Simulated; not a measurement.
# WSe2: Hf on a W site

What does Hf on a W site do to the electrons of WSe2? The defect is relaxed in a supercell and its densities are compared with the perfect crystal's.

Program: an electronic-structure code. Level of theory: DFT PBE, scalar-relativistic, plane waves, PAW. These are calculated values, not measurements.

## Step 1: The system as given

Symmetry: P6_3/mmc, No. 194, hexagonal system. The conventional cell has a = 3.290 Å, b = 3.290 Å, c = 12.970 Å, α = 90.00°, β = 90.00°, γ = 120.00°. W (site symmetry -6m2) has 6 Se at 2.53 Å as nearest neighbours. Se (site symmetry 3m) has 3 W at 2.53 Å as nearest neighbours.

Coordinates:

```cif
data_structure
_symmetry_space_group_name_H-M 'P 1'
_symmetry_Int_Tables_number 1
_cell_length_a 9.8700
_cell_length_b 9.8700
_cell_length_c 12.9700
_cell_angle_alpha 90.000
_cell_angle_beta 90.000
_cell_angle_gamma 120.000
_cell_volume 1094.22
loop_
_atom_site_label
_atom_site_type_symbol
_atom_site_fract_x
_atom_site_fract_y
_atom_site_fract_z
_atom_site_occupancy
W1 W 0.11111 0.22222 0.25000 1
W2 W 0.11111 0.55556 0.25000 1
W3 W 0.11111 0.88889 0.25000 1
W4 W 0.44444 0.22222 0.25000 1
W5 W 0.44444 0.55556 0.25000 1
W6 W 0.44444 0.88889 0.25000 1
W7 W 0.77778 0.22222 0.25000 1
W8 W 0.77778 0.55556 0.25000 1
W9 W 0.77778 0.88889 0.25000 1
W10 W 0.22222 0.11111 0.75000 1
W11 W 0.22222 0.44444 0.75000 1
W12 W 0.22222 0.77778 0.75000 1
W13 W 0.55556 0.11111 0.75000 1
W14 W 0.55556 0.44444 0.75000 1
W15 W 0.55556 0.77778 0.75000 1
W16 W 0.88889 0.11111 0.75000 1
W17 W 0.88889 0.44444 0.75000 1
W18 W 0.88889 0.77778 0.75000 1
Se1 Se 0.11111 0.22222 0.62100 1
Se2 Se 0.11111 0.55556 0.62100 1
Se3 Se 0.11111 0.88889 0.62100 1
Se4 Se 0.44444 0.22222 0.62100 1
Se5 Se 0.44444 0.55556 0.62100 1
Se6 Se 0.44444 0.88889 0.62100 1
Se7 Se 0.77778 0.22222 0.62100 1
Se8 Se 0.77778 0.55556 0.62100 1
Se9 Se 0.77778 0.88889 0.62100 1
Se10 Se 0.22222 0.11111 0.12100 1
Se11 Se 0.22222 0.44444 0.12100 1
Se12 Se 0.22222 0.77778 0.12100 1
Se13 Se 0.55556 0.11111 0.12100 1
Se14 Se 0.55556 0.44444 0.12100 1
Se15 Se 0.55556 0.77778 0.12100 1
Se16 Se 0.88889 0.11111 0.12100 1
Se17 Se 0.88889 0.44444 0.12100 1
Se18 Se 0.88889 0.77778 0.12100 1
Se19 Se 0.11111 0.22222 0.87900 1
Se20 Se 0.11111 0.55556 0.87900 1
Se21 Se 0.11111 0.88889 0.87900 1
Se22 Se 0.44444 0.22222 0.87900 1
Se23 Se 0.44444 0.55556 0.87900 1
Se24 Se 0.44444 0.88889 0.87900 1
Se25 Se 0.77778 0.22222 0.87900 1
Se26 Se 0.77778 0.55556 0.87900 1
Se27 Se 0.77778 0.88889 0.87900 1
Se28 Se 0.22222 0.11111 0.37900 1
Se29 Se 0.22222 0.44444 0.37900 1
Se30 Se 0.22222 0.77778 0.37900 1
Se31 Se 0.55556 0.11111 0.37900 1
Se32 Se 0.55556 0.44444 0.37900 1
Se33 Se 0.55556 0.77778 0.37900 1
Se34 Se 0.88889 0.11111 0.37900 1
Se35 Se 0.88889 0.44444 0.37900 1
Se36 Se 0.88889 0.77778 0.37900 1
```

The runs take a perfect supercell of 54 atoms; the defect goes to fractional position (0.111, 0.222, 0.250).

## Step 2: The perfect supercell

input.yaml

```yaml
crystal:
  lattice:
    - [9.87, 0.0, 0.0]
    - [-4.935, 8.547671, 0.0]
    - [0.0, 0.0, 12.97]
  atoms:
    - { symbol: W, position: [0.111111, 0.222222, 0.25] }
    - { symbol: W, position: [0.111111, 0.555556, 0.25] }
    - { symbol: W, position: [0.111111, 0.888889, 0.25] }
    - { symbol: W, position: [0.444444, 0.222222, 0.25] }
    - { symbol: W, position: [0.444444, 0.555556, 0.25] }
    - { symbol: W, position: [0.444444, 0.888889, 0.25] }
    - { symbol: W, position: [0.777778, 0.222222, 0.25] }
    - { symbol: W, position: [0.777778, 0.555556, 0.25] }
    - { symbol: W, position: [0.777778, 0.888889, 0.25] }
    - { symbol: W, position: [0.222222, 0.111111, 0.75] }
    - { symbol: W, position: [0.222222, 0.444444, 0.75] }
    - { symbol: W, position: [0.222222, 0.777778, 0.75] }
    - { symbol: W, position: [0.555556, 0.111111, 0.75] }
    - { symbol: W, position: [0.555556, 0.444444, 0.75] }
    - { symbol: W, position: [0.555556, 0.777778, 0.75] }
    - { symbol: W, position: [0.888889, 0.111111, 0.75] }
    - { symbol: W, position: [0.888889, 0.444444, 0.75] }
    - { symbol: W, position: [0.888889, 0.777778, 0.75] }
    - { symbol: Se, position: [0.111111, 0.222222, 0.621] }
    - { symbol: Se, position: [0.111111, 0.555556, 0.621] }
    - { symbol: Se, position: [0.111111, 0.888889, 0.621] }
    - { symbol: Se, position: [0.444444, 0.222222, 0.621] }
    - { symbol: Se, position: [0.444444, 0.555556, 0.621] }
    - { symbol: Se, position: [0.444444, 0.888889, 0.621] }
    - { symbol: Se, position: [0.777778, 0.222222, 0.621] }
    - { symbol: Se, position: [0.777778, 0.555556, 0.621] }
    - { symbol: Se, position: [0.777778, 0.888889, 0.621] }
    - { symbol: Se, position: [0.222222, 0.111111, 0.121] }
    - { symbol: Se, position: [0.222222, 0.444444, 0.121] }
    - { symbol: Se, position: [0.222222, 0.777778, 0.121] }
    - { symbol: Se, position: [0.555556, 0.111111, 0.121] }
    - { symbol: Se, position: [0.555556, 0.444444, 0.121] }
    - { symbol: Se, position: [0.555556, 0.777778, 0.121] }
    - { symbol: Se, position: [0.888889, 0.111111, 0.121] }
    - { symbol: Se, position: [0.888889, 0.444444, 0.121] }
    - { symbol: Se, position: [0.888889, 0.777778, 0.121] }
    - { symbol: Se, position: [0.111111, 0.222222, 0.879] }
    - { symbol: Se, position: [0.111111, 0.555556, 0.879] }
    - { symbol: Se, position: [0.111111, 0.888889, 0.879] }
    - { symbol: Se, position: [0.444444, 0.222222, 0.879] }
    - { symbol: Se, position: [0.444444, 0.555556, 0.879] }
    - { symbol: Se, position: [0.444444, 0.888889, 0.879] }
    - { symbol: Se, position: [0.777778, 0.222222, 0.879] }
    - { symbol: Se, position: [0.777778, 0.555556, 0.879] }
    - { symbol: Se, position: [0.777778, 0.888889, 0.879] }
    - { symbol: Se, position: [0.222222, 0.111111, 0.379] }
    - { symbol: Se, position: [0.222222, 0.444444, 0.379] }
    - { symbol: Se, position: [0.222222, 0.777778, 0.379] }
    - { symbol: Se, position: [0.555556, 0.111111, 0.379] }
    - { symbol: Se, position: [0.555556, 0.444444, 0.379] }
    - { symbol: Se, position: [0.555556, 0.777778, 0.379] }
    - { symbol: Se, position: [0.888889, 0.111111, 0.379] }
    - { symbol: Se, position: [0.888889, 0.444444, 0.379] }
    - { symbol: Se, position: [0.888889, 0.777778, 0.379] }
basis:
  ecutwfc: 420
  fft_grid_basis: typed
kpoints:
  mp_grid: { grid: [3, 3, 1] }
hamiltonian:
  xc: pbe
  pseudopotentials: { kind: paw }
scf:
  occupations: { method: gaussian, width: 0.05 }
output:
  forces: true
  stress: false
  eigenvalues: true
  bader: false
  write_density: true
  volumetric_format: npy
```

Launch:

```console
$ dft run input.yaml --threads 8 --pin off --max-ram 16384MiB --backend cpu --events-out ev --progress --plain --runs-dir out
```

What it wrote, shortened:

```text
Warning: the atoms were moved onto the symmetric positions of the space group found under crystal.symmetry.tolerance 1.0e-5 (fractional; no operation is sought that the atoms, as they stand in a round, miss by more than twice it, and no atom is moved by as much as it), and the run uses [...]
Warning: RAYON_NUM_THREADS=8 ignored (pool sized by the plan → 8); use --threads N
[...]
Pseudopotentials: kind: paw
Pseudopotential: W, paw, valence charge 14, recommended cutoff 420 eV (normal), W.paw
Pseudopotential: Se, paw, valence charge 16, recommended cutoff 420 eV (normal), Se.paw
Functional definition: PBE
[...]
Crystal: 54 atoms, lattice volume = 1094.221 Å³
Basis set: ecut = 420 eV, 21415 PW (Γ), exchange–correlation on 144×144×180 points (8 copies of the dense FFT grid, shifted against one another)
[...]
k-points: 3 of 9
[...]
SCF iter   1: F=—  HF=-383842.368749 eV  |F-HF|=—  |Δ(HF+E_count)|=         —  Δρ=4.36e-3  dr2=5.19e-2  ethr=1.77e-3  ⟨swp⟩=6.0  Hψ=5995  notcnv=0  defer=18
[...]
SCF iter   8: F=-383842.481253 eV  HF=-383842.481253 eV  |F-HF|=1.54e-8  |Δ(HF+E_count)|=   1.82e-7  Δρ=8.44e-7  dr2=7.42e-9  ethr=1.21e-11  ⟨swp⟩=7.0  Hψ=5570  notcnv=0
[...]
SCF converged after 8 iterations
Free energy (F): -383842.481253 eV
[...]
E sigma→0 (E₀):  -383842.481253 eV
Fermi energy:    13.492033 eV
[...]
--- Forces (eV/Å), atoms counted from 1 ---
  atom   1  W      0.00000000     0.00000000     0.00000000
  atom   2  W      0.00000000     0.00000000     0.00000000
  atom   3  W      0.00000000     0.00000000     0.00000000
  atom   4  W     -0.00000000     0.00000000     0.00000000
  atom   5  W     -0.00000000     0.00000000     0.00000000
  atom   6  W     -0.00000000     0.00000000     0.00000000
  atom   7  W      0.00000000     0.00000000     0.00000000
  atom   8  W      0.00000000     0.00000000     0.00000000
[...]
--- Band table (eV) ---
[...]
```

It took 5.7 s on 8 threads of AMD EPYC 9R45 (Zen 5), shared host; peak memory 6.6 GiB.

## Step 3: Relaxing the defect cell


input.yaml: that of step 2 with these lines changed.

```diff
@@ -6,3 +6,3 @@
   atoms:
-    - { symbol: W, position: [0.111111, 0.222222, 0.25] }
+    - { symbol: Hf, position: [0.1199846782, 0.22863285, 0.2483356241], spin: 0.5 }
     - { symbol: W, position: [0.111111, 0.555556, 0.25] }
@@ -33,4 +33,4 @@
     - { symbol: Se, position: [0.777778, 0.888889, 0.621] }
-    - { symbol: Se, position: [0.222222, 0.111111, 0.121] }
-    - { symbol: Se, position: [0.222222, 0.444444, 0.121] }
+    - { symbol: Se, position: [0.2252426573, 0.1104467054, 0.1225074801], spin: 0.5 }
+    - { symbol: Se, position: [0.2287673423, 0.4518654578, 0.1200218627], spin: 0.5 }
     - { symbol: Se, position: [0.222222, 0.777778, 0.121] }
@@ -39,3 +39,3 @@
     - { symbol: Se, position: [0.555556, 0.777778, 0.121] }
-    - { symbol: Se, position: [0.888889, 0.111111, 0.121] }
+    - { symbol: Se, position: [0.8825783625, 0.1098787829, 0.1222267937], spin: 0.5 }
     - { symbol: Se, position: [0.888889, 0.444444, 0.121] }
@@ -51,4 +51,4 @@
     - { symbol: Se, position: [0.777778, 0.888889, 0.879] }
-    - { symbol: Se, position: [0.222222, 0.111111, 0.379] }
-    - { symbol: Se, position: [0.222222, 0.444444, 0.379] }
+    - { symbol: Se, position: [0.2246615484, 0.1156115545, 0.3763790326], spin: 0.5 }
+    - { symbol: Se, position: [0.2210003222, 0.4435357086, 0.380251647], spin: 0.5 }
     - { symbol: Se, position: [0.222222, 0.777778, 0.379] }
@@ -57,5 +57,7 @@
     - { symbol: Se, position: [0.555556, 0.777778, 0.379] }
-    - { symbol: Se, position: [0.888889, 0.111111, 0.379] }
+    - { symbol: Se, position: [0.8900839985, 0.1106050407, 0.3823755913], spin: 0.5 }
     - { symbol: Se, position: [0.888889, 0.444444, 0.379] }
     - { symbol: Se, position: [0.888889, 0.777778, 0.379] }
+magnetization:
+  spin_polarized: true
 basis:
@@ -73,5 +75,10 @@
   stress: false
-  eigenvalues: true
+  eigenvalues: false
   bader: false
-  write_density: true
+  write_density: false
   volumetric_format: npy
+  populations: true
+relax:
+  adjacent_minimum: "off"
+  max_steps: 25
+  f_tol: 0.05
```

Launch:

```console
$ dft run input.yaml --threads 8 --pin off --max-ram 16384MiB --backend cpu --events-out ev --progress --plain --runs-dir out
```

What it wrote:

```text
settings of this run that can trade accuracy for cost: output.eigenvalues: false. Do not mix this run's numbers with those of runs without the same settings; the input reference describes each key
Warning: RAYON_NUM_THREADS=8 ignored (pool sized by the plan → 8); use --threads N
Engine: dft, x86_64-unknown-linux-gnu
[... 1 set-up line as earlier in the session ...]
Pseudopotential: Hf, paw, valence charge 26, recommended cutoff 420 eV (normal), Hf.paw
[... 3 set-up lines as earlier in the session ...]
  parameter kappa = 0.804
  parameter beta = 0.06672455060314922
  exchange = pbe_x(kappa = kappa, mu = beta*pi^2/3)
  correlation = pbe_c(beta = beta)
Crystal: 54 atoms, lattice volume = 1094.221 Å³
Basis set: ecut = 420 eV, 21415 PW (Γ), exchange–correlation on 144×144×180 points (8 copies of the dense FFT grid, shifted against one another)
Bands: 507, of which v1, the nominal top of the filled ones, is band 420 counted from 1 (419 counted from 0)
Symmetry: 1 space group operations
Space group: P1 (ITA 1), of the structure as read, at distance tolerance 1.0e-4 Å
Magnetic group: BNS 1.1 (UNI 1), of the structure as read, at distance tolerance 1.0e-4 Å
k-points: 5 of 9 (time reversal used)
Non-local potential: Hf, projectors of the file, l = 0: 3, l = 1: 2, l = 2: 2, l = 3: 3
Non-local potential: W, projectors of the file, l = 0: 3, l = 1: 2, l = 2: 2, l = 3: 1
Non-local potential: Se, projectors of the file, l = 0: 2, l = 1: 2, l = 2: 3, l = 3: 1
PAW form: soft (Blöchl's): semilocal exchange-correlation on the pseudo side does not see the compensation charge
PAW one-centre angular grid: Hf, 590 points (default); XC on 64 Gauss nodes
PAW one-centre angular grid: W, 590 points (default); XC on 64 Gauss nodes
PAW one-centre angular grid: Se, 590 points (default); XC on 64 Gauss nodes
Starting moments: Σ|m| = 3.5 μB on 7 of 54 sites
Initial wavefunctions: pseudopotential atomic-orbital guess
Functional: x = pbe(κ = 0.804, μ = 0.2195149727645171), c = pbe(β = 0.06672455060314922)
SCF iter   1: F=—  HF=-389207.190699 eV  |F-HF|=—  |Δ(HF+E_count)|=         —  Δρ=3.51e-2 (↑3.45e-2 ↓3.51e-2)  dr2=3.14e2  dr2_m=1.54e-1  M=0.805 μB ∫|m|=1.368 μB  β_m=0.30  ethr=3.10e-3  ⟨swp⟩=6.2  Hψ=15735  notcnv=0  defer=267
Mixer restart at iter 1: flushing history
preconditioner: auto → Kerker (q_TF=auto, 2.611 Å⁻¹)  [metal: Δε(μ)=0.035 eV  Ē_g=9.000 eV  σ=0.050 eV  W_gap=0.37  n_scr=316 (ndim 8)  ℏωp=20.1 eV  f_vac=0.022  D(μ)=27.17/eV (n_scr^D=182)]
spin=Collinear: Kerker preconditioning applied to the charge; magnetization (m = ρ↑ − ρ↓) channel mixes plain (no charge-response kernel on spin).
SCF iter   2: F=—  HF=-389200.328294 eV  |F-HF|=—  |Δ(HF+E_count)|=    6.86e0  Δρ=2.49e-2 (↑2.25e-2 ↓2.49e-2)  dr2=1.64e2  dr2_m=1.05e-1  M=0.350 μB ∫|m|=0.903 μB  β_m=0.57  ethr=3.10e-3  ⟨swp⟩=3.1  Hψ=7533  notcnv=0  defer=776
SCF iter   3: F=—  HF=-389185.059140 eV  |F-HF|=—  |Δ(HF+E_count)|=    1.53e1  Δρ=9.57e-3 (↑9.50e-3 ↓9.57e-3)  dr2=4.93e1  dr2_m=5.49e-3  M=0.211 μB ∫|m|=0.475 μB  β_m=0.52  ethr=3.10e-3  ⟨swp⟩=3.0  Hψ=8656  notcnv=0  defer=776
SCF iter   4: F=—  HF=-389179.690603 eV  |F-HF|=—  |Δ(HF+E_count)|=    5.37e0  Δρ=6.89e-3 (↑6.89e-3 ↓6.06e-3)  dr2=2.04e1  dr2_m=8.91e-3  M=0.182 μB ∫|m|=0.328 μB  β_m=0.76  ethr=3.10e-3  ⟨swp⟩=2.1  Hψ=9236  notcnv=0  defer=815
SCF iter   5: F=—  HF=-389181.176961 eV  |F-HF|=—  |Δ(HF+E_count)|=    1.49e0  Δρ=4.37e-3 (↑4.37e-3 ↓4.15e-3)  dr2=1.02e1  dr2_m=1.35e-3  M=0.044 μB ∫|m|=0.147 μB  β_m=0.87  ethr=2.43e-3  ⟨swp⟩=2.0  Hψ=6445  notcnv=0  defer=815
SCF iter   6: F=—  HF=-389179.646101 eV  |F-HF|=—  |Δ(HF+E_count)|=    1.53e0  Δρ=2.99e-3 (↑2.99e-3 ↓2.95e-3)  dr2=5.81e0  dr2_m=2.14e-4  M=-0.001 μB ∫|m|=0.041 μB  β_m=0.82  ethr=1.21e-3  ⟨swp⟩=5.6  Hψ=10284  notcnv=0  defer=810
[... 130 lines left out ...]
    - { symbol: Se, position: [0.7781108321746001, 0.8892235849394411, 0.6205070689617259] }
    - { symbol: Se, position: [0.2270502481737082, 0.10673410740960527, 0.11855979042177096] }
    - { symbol: Se, position: [0.22706446912850878, 0.4539515680058441, 0.11855933214298428] }
    - { symbol: Se, position: [0.22328854427836428, 0.7784412716882456, 0.1196241754212548] }
    - { symbol: Se, position: [0.555331831340299, 0.1105020608004961, 0.11963103795391651] }
    - { symbol: Se, position: [0.555100149813609, 0.44435732552123935, 0.12102940932493295] }
    - { symbol: Se, position: [0.5553238858443847, 0.7784481498592436, 0.11961758693619134] }
    - { symbol: Se, position: [0.8798650564698811, 0.10672661660740891, 0.11856923064146135] }
    - { symbol: Se, position: [0.8894274818080111, 0.4443588934846929, 0.1210302146046516] }
    - { symbol: Se, position: [0.8894382511081347, 0.778699679633892, 0.12104478792597667] }
    - { symbol: Se, position: [0.11144339996405588, 0.22253137384344038, 0.8796822375773374] }
    - { symbol: Se, position: [0.11144968975233008, 0.5558531414073994, 0.8796229289372265] }
    - { symbol: Se, position: [0.11145429936668205, 0.8892184460094316, 0.8796235759127623] }
    - { symbol: Se, position: [0.4447511563273931, 0.22251408159495548, 0.8796217097115793] }
    - { symbol: Se, position: [0.4447488281703875, 0.5558565870527052, 0.8796226608518704] }
    - { symbol: Se, position: [0.4447724756172443, 0.8891968030876956, 0.8796286043783675] }
    - { symbol: Se, position: [0.7781131401611617, 0.22251669967452203, 0.8796246994606867] }
    - { symbol: Se, position: [0.7781043263389047, 0.5558689547343669, 0.8796806611207368] }
    - { symbol: Se, position: [0.778112888112791, 0.889222215421793, 0.879622636516187] }
    - { symbol: Se, position: [0.2270393689731015, 0.10674084228614102, 0.3814617402953478] }
    - { symbol: Se, position: [0.22706238976260473, 0.45393932503178824, 0.38146455189992684] }
    - { symbol: Se, position: [0.22329709030990616, 0.7784469720646016, 0.3804028968430549] }
    - { symbol: Se, position: [0.5553404375248775, 0.11049844061448143, 0.38039812460396644] }
    - { symbol: Se, position: [0.5550890755575847, 0.4443555993740587, 0.379005026232269] }
    - { symbol: Se, position: [0.5553155188898771, 0.7784403474144296, 0.3804107004099796] }
    - { symbol: Se, position: [0.8798802028757987, 0.10673684133319851, 0.38144361590388504] }
    - { symbol: Se, position: [0.8894316271426099, 0.44435424051798245, 0.37900698691512025] }
    - { symbol: Se, position: [0.8894442403709493, 0.7787121482696764, 0.3789934059516388] }
--- Löwdin populations: 54 sites ---
  site symbol       q [e]    m [muB]
     0     Hf     25.7263     0.0000
     1      W     13.5964     0.0000
     2      W     13.5964     0.0000
     3      W     13.5965     0.0000
     4      W     13.5965     0.0000
     5      W     13.6145    -0.0000
     6      W     13.5965     0.0000
     7      W     13.6105    -0.0000
     8      W     13.5964     0.0000
     9      W     13.6099    -0.0000
    10      W     13.6099    -0.0000
    11      W     13.6118    -0.0000
    12      W     13.6118    -0.0000
    13      W     13.6100     0.0000
    14      W     13.6118    -0.0000
    15      W     13.6099    -0.0000
    16      W     13.6100     0.0000
    17      W     13.6100     0.0000
    18     Se     16.0807     0.0000
    19     Se     16.0798     0.0000
    20     Se     16.0798     0.0000
    21     Se     16.0799     0.0000
    22     Se     16.0798     0.0000
    23     Se     16.0838    -0.0000
    24     Se     16.0798     0.0000
    25     Se     16.0851    -0.0000
    26     Se     16.0799     0.0000
    27     Se     16.1441    -0.0000
    28     Se     16.1442     0.0000
    29     Se     16.0767    -0.0000
    30     Se     16.0767    -0.0000
    31     Se     16.0942    -0.0000
    32     Se     16.0767    -0.0000
    33     Se     16.1441    -0.0000
    34     Se     16.0942    -0.0000
    35     Se     16.0942    -0.0000
    36     Se     16.0807     0.0000
    37     Se     16.0798    -0.0000
    38     Se     16.0798     0.0000
    39     Se     16.0798     0.0000
    40     Se     16.0798    -0.0000
    41     Se     16.0838    -0.0000
    42     Se     16.0799    -0.0000
    43     Se     16.0851    -0.0000
    44     Se     16.0799    -0.0000
    45     Se     16.1441    -0.0000
    46     Se     16.1442     0.0000
    47     Se     16.0767    -0.0000
    48     Se     16.0767    -0.0000
    49     Se     16.0942    -0.0000
    50     Se     16.0767    -0.0000
    51     Se     16.1441    -0.0000
    52     Se     16.0942    -0.0000
    53     Se     16.0943    -0.0000
  spilling = 0.004319 (of n_electrons = 840.000000)
settings of this run that can trade accuracy for cost: output.eigenvalues: false. Do not mix this run's numbers with those of runs without the same settings; the input reference describes each key
```

It took 3.7 min on 8 threads of AMD EPYC 9R45 (Zen 5), shared host; peak memory 9.1 GiB.

```csv
step,energy from step 1 (eV),largest force component (eV/Å)
1,0.000,1.464
2,-0.180,0.705
3,-0.370,0.062
4,-0.372,0.008
```

(Part 1 of 3 ends here.)
